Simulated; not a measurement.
# YSi2: densities and their differences, part 2 of 2

Aim: see in YSi2 how the density differs from that of free atoms, which states sit where, how charge passes between sublattices, where a hole goes and how expansion changes the bonding charge. The geometry is as listed and is not relaxed.

DFT r2SCAN, scalar-relativistic, plane waves, PAW.

## Step 7: Removing 0.2 electron a cell

A uniform background keeps the cell neutral, and the atoms stay fixed.

The input, input.yaml:

```yaml
crystal:
  lattice:
    - [2.8069546507, -2.8057498162, 0.0]
    - [2.8069546507, 2.8057498162, 0.0]
    - [-2.7032998195, 0.0, 7.3141666149]
  atoms:
    - { symbol: "Y", position: [0.62554272, 0.37445728, 0.75] }
    - { symbol: "Y", position: [0.37445728, 0.62554272, 0.25] }
    - { symbol: Si, position: [0.0429954, 0.7914055, 0.58513217] }
    - { symbol: Si, position: [0.9570046, 0.2085945, 0.41486783] }
    - { symbol: Si, position: [0.2085945, 0.9570046, 0.91486783] }
    - { symbol: Si, position: [0.7914055, 0.0429954, 0.08513217] }
total_charge: 0.2
basis:
  ecutwfc: 500
  fft_grid_basis: typed
kpoints:
  mp_grid: { grid: [10, 10, 6] }
hamiltonian:
  xc: r2scan
  pseudopotentials: { kind: paw }
scf:
  occupations: { method: gaussian, width: 0.05 }
output:
  forces: true
  stress: true
  eigenvalues: true
  bader: true
  write_density: true
  volumetric_format: npy
```

Run with:

```console
$ dft run input.yaml --threads 2 --pin off --max-ram 4096MiB --backend cpu --events-out ev --progress --plain --runs-dir out
```

What it wrote:

```text
Warning: RAYON_NUM_THREADS=2 ignored (pool sized by the plan → 2); use --threads N
Engine: dft, aarch64-unknown-linux-gnu
Pseudopotentials: kind: paw
Pseudopotential: Y, paw, valence charge 11, recommended cutoff 500 eV (meta_gga), Y.paw
Pseudopotential: Si, paw, valence charge 4, recommended cutoff 500 eV (meta_gga), Si.paw
Functional definition: r2SCAN
  parameter k0 = 0.174
  parameter k1 = 0.065
  parameter a1 = 4.9479
  exchange = r2scan_x(k0 = k0, k1 = k1, a1 = a1)
  correlation = r2scan_c
Crystal: 6 atoms, lattice volume = 115.207 Å³
Basis set: ecut = 500 eV, 2933 PW (Γ), exchange–correlation on 120×120×240 points (64 copies of the dense FFT grid, shifted against one another)
Bands: 25, of which v1, the nominal top of the filled ones, is band 19 counted from 1 (18 counted from 0)
Symmetry: 4 space group operations
Space group: C2/c (ITA 15), of the structure as read, at distance tolerance 4.9e-5 Å
k-points: 172 of 600
Non-local potential: Y, projectors of the file, l = 0: 3, l = 1: 2, l = 2: 2, l = 3: 1
Non-local potential: Si, projectors of the file, l = 0: 2, l = 1: 2, l = 2: 2
PAW form: soft (Blöchl's): semilocal exchange-correlation on the pseudo side does not see the compensation charge
PAW frozen core: Y, regenerated for the run's functional (the file was generated under x = pbe(κ = 0.804, μ = 0.2195149727645171), c = pbe(β = 0.06672455060314922))
PAW frozen core: Si, regenerated for the run's functional (the file was generated under x = pbe(κ = 0.804, μ = 0.2195149727645171), c = pbe(β = 0.06672455060314922))
PAW one-centre angular grid: Y, 590 points (default); XC on 160 Gauss nodes
PAW one-centre angular grid: Si, 302 points (default); XC on 160 Gauss nodes
Initial density: superposition of atomic densities (neutral atoms scaled as one to the charged cell's electrons: chi_scale 0, normalization atom), corrected by the library's trained network
Initial wavefunctions: pseudopotential atomic-orbital guess
Functional: x = r2scan, c = r2scan; τ floored in thin density (d = 2e-4 eV/Å³)
SCF iter   1: F=—  HF=-10281.239446 eV  |F-HF|=—  |Δ(HF+E_count)|=         —  Δρ=5.29e-3  dr2=2.60e-2  dr2_τ=3.35e-2  ethr=1.77e-3  ⟨swp⟩=6.3  Hψ=22832  notcnv=0  defer=1
preconditioner: auto → Kerker (q_TF=auto, 2.266 Å⁻¹)  [metal: Δε(μ)=0.021 eV  Ē_g=7.161 eV  σ=0.050 eV  W_gap=0.23  n_scr=24 (ndim 8)  ℏωp=16.2 eV  f_vac=0.000  D(μ)=2.71/eV (n_scr^D=20)]
SCF iter   2: F=—  HF=-10281.348369 eV  |F-HF|=—  |Δ(HF+E_count)|=   1.09e-1  Δρ=3.45e-3  dr2=9.56e-3  dr2_τ=3.21e-4  ethr=6.88e-5  ⟨swp⟩=2.0  Hψ=9383  notcnv=0  defer=249
SCF iter   3: F=—  HF=-10281.352537 eV  |F-HF|=—  |Δ(HF+E_count)|=   4.17e-3  Δρ=9.75e-4  dr2=1.06e-3  dr2_τ=6.25e-5  ethr=2.53e-5  ⟨swp⟩=3.0  Hψ=7357  notcnv=0  defer=249
SCF iter   4: F=—  HF=-10281.353154 eV  |F-HF|=—  |Δ(HF+E_count)|=   6.17e-4  Δρ=2.36e-4  dr2=9.96e-5  dr2_τ=1.54e-6  ethr=2.80e-6  ⟨swp⟩=2.1  Hψ=5644  notcnv=0  defer=249
SCF iter   5: F=—  HF=-10281.353231 eV  |F-HF|=—  |Δ(HF+E_count)|=   7.72e-5  Δρ=4.77e-5  dr2=3.89e-6  dr2_τ=2.05e-7  ethr=2.63e-7  ⟨swp⟩=2.0  Hψ=5930  notcnv=0  defer=249
SCF iter   6: F=—  HF=-10281.353236 eV  |F-HF|=—  |Δ(HF+E_count)|=   4.74e-6  Δρ=1.39e-5  dr2=2.88e-7  dr2_τ=4.59e-9  ethr=1.03e-8  ⟨swp⟩=2.0  Hψ=5955  notcnv=0  defer=249
SCF iter   7: F=-10281.353237 eV  HF=-10281.353237 eV  |F-HF|=7.95e-9  |Δ(HF+E_count)|=   4.64e-7  Δρ=2.66e-6  dr2=1.06e-8  dr2_τ=1.43e-10  ethr=2.65e-10  ⟨swp⟩=10.5  Hψ=21663  notcnv=0
SCF 1 converged in 7 iterations: F = -10281.353237 eV  dr2 = 1.06e-8
SCF converged after 7 iterations
Free energy (F): -10281.353237 eV
Harris-Foulkes:  -10281.353237 eV  (|F-HF|=7.95e-9)
Internal energy: -10281.349704 eV  (E = F + TS)
E sigma→0 (E₀):  -10281.351470 eV
Entropy (-TS):   -0.003533 eV (-0.589 meV/atom)
Fermi energy:    10.991921 eV
--- Per-component energies (eV) ---
  E_band       = -160.912342
  E_kinetic    = 775.399840
  E_local      = -1209.710439  (includes V_loc(G=0)·N_el)
  E_nonlocal   = 197.553581
  E_hartree    = 399.677414
  E_xc         = -544.864837
  E_vxc        = -647.155052  (∫ρ·V_xc dr)
  E_paw        = -7760.730979  (= ΣΔE_a)
  E_vpaw       = -108.465218  (= ΣTr[D̂ρ^β])
  E_aug_tail   = 0.000023  (compensation charges beyond the density's cutoff)
  E_vtau       = 32.111149  (kinetic-family band-sum trace: ∫τ·v_τ [+ j·A + Jᵃ·Aᵃ] dr)
  E_ewald      = -2138.060668
  E_core_change = -0.613639  (= ΣΔE_core)
  E_smearing   = -0.003533  (= −TS)
  E_closure    = -0.000000  (closes the sum)
  E_deformation_potential = 3.588891  (in the stress; not in F)
  Σ components = -10281.353237   (vs F -10281.353237, Δ=0.00e0)
--- Forces (eV/Å), atoms counted from 1 ---
  atom   1  Y      0.00000000     0.03804155     0.00000000
  atom   2  Y      0.00000000    -0.03804155     0.00000000
  atom   3  Si    -0.00625638    -0.01976625     0.09531713
  atom   4  Si     0.00625638     0.01976625    -0.09531713
  atom   5  Si     0.00625638    -0.01976625    -0.09531713
  atom   6  Si    -0.00625638     0.01976625     0.09531713
  max |Σ_I F_I| component: 1.39e-17 eV/Å
--- Stress (GPa, compression-positive) ---
        1.840789       0.000000      -0.277303
        0.000000       1.678624       0.000000
       -0.277303       0.000000       0.242615
  P = ⅓ Tr σ = 1.2540 GPa (12.540 kbar)
--- Band table (eV; the first three rows and the last of 172) ---
  k-point 0: bands = ["-33.3545", "-33.3471", "-12.8552", "-12.7083", "-12.6741", "-12.6740", "-12.6713", "-12.6711", "-1.7403", "0.4706", "1.8000", "7.2310", "7.3376", "7.3438", "8.5133", "8.5153", "8.6976", "9.9809", "10.1402", "10.7012", "12.3276", "12.8830", "12.9320", "12.9542", "12.9654"]
  k-point 1: bands = ["-33.3540", "-33.3476", "-12.8456", "-12.7184", "-12.6789", "-12.6789", "-12.6665", "-12.6664", "-1.6572", "0.0961", "2.2860", "6.5890", "7.3409", "7.3422", "8.5129", "8.5144", "8.8177", "9.6543", "10.7024", "11.1715", "12.4699", "12.5144", "12.5902", "12.9558", "13.3694"]
  k-point 2: bands = ["-33.3526", "-33.3489", "-12.8192", "-12.7457", "-12.6833", "-12.6832", "-12.6621", "-12.6620", "-1.4119", "-0.4954", "3.2126", "5.4518", "7.3476", "7.3482", "8.5123", "8.5130", "8.8974", "9.2671", "11.8727", "11.9491", "12.2057", "12.2075", "12.9757", "13.0888", "13.5128"]
  k-point 171: bands = ["-33.3367", "-33.3367", "-12.8098", "-12.8098", "-12.7992", "-12.7992", "-12.7275", "-12.7275", "0.7423", "0.7423", "2.7969", "2.7969", "5.9112", "5.9112", "7.3233", "7.3233", "7.8213", "7.8213", "11.0706", "11.0706", "13.2708", "13.2708", "14.9632", "14.9632", "15.0373"]
--- Bader charges: 6 sites ---
  site symbol  charge [e]  shift [e]
     0      Y      1.6548     0.0000
     1      Y      1.6548     0.0000
     2     Si     -0.7775     0.0000
     3     Si     -0.7774     0.0000
     4     Si     -0.7774     0.0000
     5     Si     -0.7774     0.0000
  estimated error of the sums over rays = 7.7e-4 e
```

Run time: 1.9 min. Hardware: 2 threads of Arm Neoverse N1, shared host; peak memory 0.87 GiB.

Change of density for each electron removed.

Density after less before, for each carrier, in a lattice plane of the grid's cell (edges 3.97 and 7.80 Å, at 0.043 of the third edge), which holds Si.

Values in 10⁻³ per Å³, 12 rows by 6 columns:
```
-12.07  -7.01 -10.07 -11.07 -14.51 -12.51
-12.47 -12.36 -13.85 -11.77 -12.53 -10.84
 -5.24  -6.24  -6.69  -7.45  -7.59  -5.31
-12.94 -13.33  -8.78  -6.28  -6.11  -8.26
-11.81 -10.67  -7.27  -5.31  -6.10  -9.28
 -2.82  -5.29  -5.44  -4.78  -5.38  -5.21
-11.36 -11.27  -6.29  -4.93  -8.15 -11.82
-13.18  -9.16  -5.49  -5.36  -9.18 -13.59
 -5.37  -5.89  -7.33  -7.17  -6.60  -5.75
-14.17 -11.70 -12.59 -12.42 -15.02  -9.12
-12.21 -13.05 -15.11 -11.74  -8.29  -3.11
 -2.54  -8.81  -8.65  -2.63  -9.22  -8.96
```
Columns run along the first of these edges and rows up along the second, over one cell in 6 and 12 even steps from the bottom left corner. Atoms in the plane (fractional): Si at (0.79, 0.09).

*Where does the doped charge go?*

In space (atomic cells sized by Bader volumes, not orbital character) the change of density that the hole brings, screening included, divides as Si about 70 % and Y about 30 %; this need not match the band edge's orbital character.
Outside the cores it is densest at the edge of the Si core regions.
There is almost no counter-flow of charge.

## Step 8: The cell at 112 % of its volume

Fractional coordinates and the k mesh are kept.

The input, input.yaml:

```yaml
crystal:
  lattice:
    - [2.9150190936, -2.9137678744, 0.0]
    - [2.9150190936, 2.9137678744, 0.0]
    - [-2.8073736737, 0.0, 7.5957534016]
  atoms:
    - { symbol: "Y", position: [0.62554272, 0.37445728, 0.75] }
    - { symbol: "Y", position: [0.37445728, 0.62554272, 0.25] }
    - { symbol: Si, position: [0.0429954, 0.7914055, 0.58513217] }
    - { symbol: Si, position: [0.9570046, 0.2085945, 0.41486783] }
    - { symbol: Si, position: [0.2085945, 0.9570046, 0.91486783] }
    - { symbol: Si, position: [0.7914055, 0.0429954, 0.08513217] }
basis:
  ecutwfc: 500
  fft_grid_basis: typed
kpoints:
  mp_grid: { grid: [10, 10, 6] }
hamiltonian:
  xc: r2scan
  pseudopotentials: { kind: paw }
scf:
  occupations: { method: gaussian, width: 0.05 }
output:
  forces: true
  stress: true
  eigenvalues: true
  bader: true
  write_density: true
  volumetric_format: npy
  elf: true
```

Run with:

```console
$ dft run input.yaml --threads 2 --pin off --max-ram 4096MiB --backend cpu --events-out ev --progress --plain --runs-dir out
```

What it wrote:

```text
Warning: RAYON_NUM_THREADS=2 ignored (pool sized by the plan → 2); use --threads N
[... 10 set-up lines as earlier in the session ...]
Crystal: 6 atoms, lattice volume = 129.032 Å³
Basis set: ecut = 500 eV, 3281 PW (Γ), exchange–correlation on 128×128×240 points (64 copies of the dense FFT grid, shifted against one another)
Bands: 25, of which v1, the nominal top of the filled ones, is band 19 counted from 1 (18 counted from 0)
[... 1 set-up line as earlier in the session ...]
Space group: C2/c (ITA 15), of the structure as read, at distance tolerance 5.1e-5 Å
k-points: 172 of 600
[... 7 set-up lines as earlier in the session ...]
Initial density: superposition of atomic densities (neutral atoms: chi_scale 0, normalization atom), corrected by the library's trained network
[... 2 set-up lines as earlier in the session ...]
SCF iter   1: F=—  HF=-10278.675218 eV  |F-HF|=—  |Δ(HF+E_count)|=         —  Δρ=5.06e-3  dr2=4.12e-2  dr2_τ=2.21e-2  ethr=1.77e-3  ⟨swp⟩=6.3  Hψ=22534  notcnv=0
preconditioner: auto → Kerker (q_TF=auto, 2.225 Å⁻¹)  [metal: Δε(μ)=0.002 eV  Ē_g=6.741 eV  σ=0.050 eV  W_gap=0.03  n_scr=24 (ndim 8)  ℏωp=15.3 eV  f_vac=0.000  D(μ)=3.27/eV (n_scr^D=20)]
SCF iter   2: F=—  HF=-10278.755665 eV  |F-HF|=—  |Δ(HF+E_count)|=   8.04e-2  Δρ=3.52e-3  dr2=2.37e-2  dr2_τ=1.34e-4  ethr=1.09e-4  ⟨swp⟩=2.0  Hψ=8388  notcnv=0  defer=241
SCF iter   3: F=—  HF=-10278.755052 eV  |F-HF|=—  |Δ(HF+E_count)|=   6.13e-4  Δρ=5.83e-4  dr2=5.97e-4  dr2_τ=1.63e-4  ethr=6.24e-5  ⟨swp⟩=3.5  Hψ=7710  notcnv=0  defer=241
SCF iter   4: F=—  HF=-10278.755248 eV  |F-HF|=—  |Δ(HF+E_count)|=   1.96e-4  Δρ=2.31e-4  dr2=6.60e-5  dr2_τ=2.62e-6  ethr=1.57e-6  ⟨swp⟩=2.4  Hψ=6676  notcnv=0  defer=241
SCF iter   5: F=—  HF=-10278.755307 eV  |F-HF|=—  |Δ(HF+E_count)|=   5.90e-5  Δρ=5.86e-5  dr2=5.21e-6  dr2_τ=8.49e-8  ethr=1.74e-7  ⟨swp⟩=2.0  Hψ=6164  notcnv=0  defer=240
SCF iter   6: F=—  HF=-10278.755314 eV  |F-HF|=—  |Δ(HF+E_count)|=   6.76e-6  Δρ=1.15e-5  dr2=1.64e-7  dr2_τ=2.57e-9  ethr=1.37e-8  ⟨swp⟩=2.0  Hψ=6523  notcnv=0  defer=240
SCF iter   7: F=-10278.755315 eV  HF=-10278.755315 eV  |F-HF|=1.06e-8  |Δ(HF+E_count)|=   4.44e-7  Δρ=2.34e-6  dr2=7.99e-9  dr2_τ=3.68e-10  ethr=2.63e-10  ⟨swp⟩=10.9  Hψ=20628  notcnv=0
SCF 1 converged in 7 iterations: F = -10278.755315 eV  dr2 = 7.99e-9
SCF converged after 7 iterations
Free energy (F): -10278.755315 eV
Harris-Foulkes:  -10278.755315 eV  (|F-HF|=1.06e-8)
Internal energy: -10278.751302 eV  (E = F + TS)
E sigma→0 (E₀):  -10278.753308 eV
Entropy (-TS):   -0.004012 eV (-0.669 meV/atom)
Fermi energy:    9.642963 eV
--- Per-component energies (eV) ---
  E_band       = -212.063159
  E_kinetic    = 765.209698
  E_local      = -1303.484564  (includes V_loc(G=0)·N_el)
  E_nonlocal   = 196.356286
  E_hartree    = 423.872464
  E_xc         = -541.497015
  E_vxc        = -642.485280  (∫ρ·V_xc dr)
  E_paw        = -7759.795236  (= ΣΔE_a)
  E_vpaw       = -107.500698  (= ΣTr[D̂ρ^β])
  E_aug_tail   = 0.000025  (compensation charges beyond the density's cutoff)
  E_vtau       = 32.098305  (kinetic-family band-sum trace: ∫τ·v_τ [+ j·A + Jᵃ·Aᵃ] dr)
  E_ewald      = -2058.799323
  E_core_change = -0.613639  (= ΣΔE_core)
  E_smearing   = -0.004012  (= −TS)
  E_closure    = -0.000000  (closes the sum)
  Σ components = -10278.755315   (vs F -10278.755315, Δ=0.00e0)
--- Forces (eV/Å), atoms counted from 1 ---
  atom   1  Y      0.00000000     0.01960534     0.00000000
  atom   2  Y      0.00000000    -0.01960534     0.00000000
  atom   3  Si    -0.00655029    -0.00384979     0.07343648
  atom   4  Si     0.00655029     0.00384979    -0.07343648
  atom   5  Si     0.00655029    -0.00384979    -0.07343648
  atom   6  Si    -0.00655029     0.00384979     0.07343648
  max |Σ_I F_I| component: 5.55e-17 eV/Å
--- Stress (GPa, compression-positive) ---
       -8.134779       0.000000       0.011980
        0.000000      -8.124583       0.000000
        0.011980       0.000000      -8.171117
  P = ⅓ Tr σ = -8.1435 GPa (-81.435 kbar)
--- Band table (eV; the first three rows and the last of 172) ---
  k-point 0: bands = ["-35.2030", "-35.1992", "-14.6111", "-14.5256", "-14.4754", "-14.4743", "-14.4731", "-14.4723", "-2.4706", "-0.5195", "0.8925", "6.1612", "6.1883", "6.2033", "7.2295", "7.2859", "7.2875", "8.6623", "8.8421", "9.1466", "10.8369", "11.3893", "11.3956", "11.4104", "11.4193"]
  k-point 1: bands = ["-35.2028", "-35.1995", "-14.6055", "-14.5314", "-14.4777", "-14.4774", "-14.4700", "-14.4699", "-2.3967", "-0.8352", "1.3183", "5.4354", "6.1895", "6.1904", "7.2899", "7.2906", "7.5433", "8.4442", "9.1205", "9.6750", "10.9786", "11.0144", "11.0922", "11.4622", "11.7727"]
  k-point 2: bands = ["-35.2021", "-35.2002", "-14.5899", "-14.5471", "-14.4802", "-14.4800", "-14.4675", "-14.4675", "-2.1784", "-1.3585", "2.1724", "4.3015", "6.1919", "6.1923", "7.3003", "7.3004", "7.7046", "8.0708", "10.1897", "10.4073", "10.7201", "10.7206", "11.5075", "11.5733", "11.9166"]
  k-point 171: bands = ["-35.1934", "-35.1934", "-14.5650", "-14.5650", "-14.5523", "-14.5523", "-14.5298", "-14.5298", "-0.1716", "-0.1716", "1.7171", "1.7171", "4.8828", "4.8828", "6.2291", "6.2291", "6.6280", "6.6280", "9.4923", "9.4923", "11.6825", "11.6825", "13.1193", "13.1193", "13.1528"]
--- Bader charges: 6 sites ---
  site symbol  charge [e]  shift [e]
     0      Y      1.6882     0.0000
     1      Y      1.6882     0.0000
     2     Si     -0.8442     0.0000
     3     Si     -0.8441     0.0000
     4     Si     -0.8441     0.0000
     5     Si     -0.8441     0.0000
  estimated error of the sums over rays = 7.5e-4 e
```

Wall time 2.2 min (2 threads of Arm Neoverse N1, shared host); peak memory 0.94 GiB.

Deformation density at this volume.

Deformation density in a lattice plane of the grid's cell (edges 4.12 and 8.10 Å, at 0.043 of the third edge), which holds Si.

Values in 10⁻³ e/Å³, 12 rows by 6 columns:
```
 13.69 -51.42 -35.18  38.06   6.43  23.88
  5.23  -1.69   7.77   5.47  -9.91   3.61
 29.09  35.41  16.81 -15.34 -25.02   1.43
  1.52   0.31  10.01 -19.06 -17.95  12.00
 29.58  28.31  10.08 -20.73  -7.61  25.50
 71.82  45.80   7.22 -13.53   7.73  46.43
-23.39  18.84   4.90  -6.69  17.65  -2.37
-13.94  22.03  -3.38  -4.47  19.70 -15.35
 39.47  11.21 -13.03  -4.44  25.86  47.54
-15.37   6.50  -2.54   8.35 -13.06 -34.55
  5.48  24.72   4.57  39.05 -48.79 -38.46
 80.37 -32.36 -34.13  76.81 -33.11 -31.33
```
Columns run along the first of these edges and rows up along the second, over one cell in 6 and 12 even steps from the bottom left corner. Atoms in the plane (fractional): Si at (0.79, 0.09).

*Where does charge go when the atoms form this crystal?*

Si–Si (2.43 Å): Δρ is +0.08 e/Å³ at the midpoint, where it peaks: a build-up of bond charge, the mark of a shared pair.
Si–Y (3.15 Å): Δρ is +0.008 e/Å³ at the midpoint, so little bond charge builds up halfway.
Si–Si (2.50 Å): Δρ is +0.06 e/Å³ at the midpoint.
The rearranged charge, half the integral of |Δρ|, is about 0.19 e an atom.
Bader charges: Y +1.69 and Si −0.84 e.

## Step 9: Outcome

The summary covers parts 1 to 2.

```
                     quantity                                                  value
              gap on the mesh                                           none (metal)
                     pressure                                               -0.1 GPa
                Bader charges                                    Y +1.63, Si -0.81 e
the states at the Fermi level             Si 3p (40 %), Y 4d (40 %) and Si 3s (20 %)
              at 112 % volume  -8.1 GPa, gap none (metal), Bader Y +1.69, Si -0.84 e
```

Si–Si (2.34 Å): Δρ is +0.1 e/Å³ at the midpoint, where it peaks: a build-up of bond charge, the mark of a shared pair. Si–Y (3.04 Å): Δρ is +0.007 e/Å³ at the midpoint, with little build-up between the atoms. In space (atomic cells sized by Bader volumes, not orbital character) the change of density that the hole brings, screening included, divides as Si about 70 % and Y about 30 %; this need not match the band edge's orbital character. Si–Si goes from 2.34 to 2.43 Å with the volume, and the deformation density at its midpoint from +0.1 to +0.08 e/Å³.

In a charged cell the pressure and stress hold a term of the neutralising background, so they aren't those of the solid.
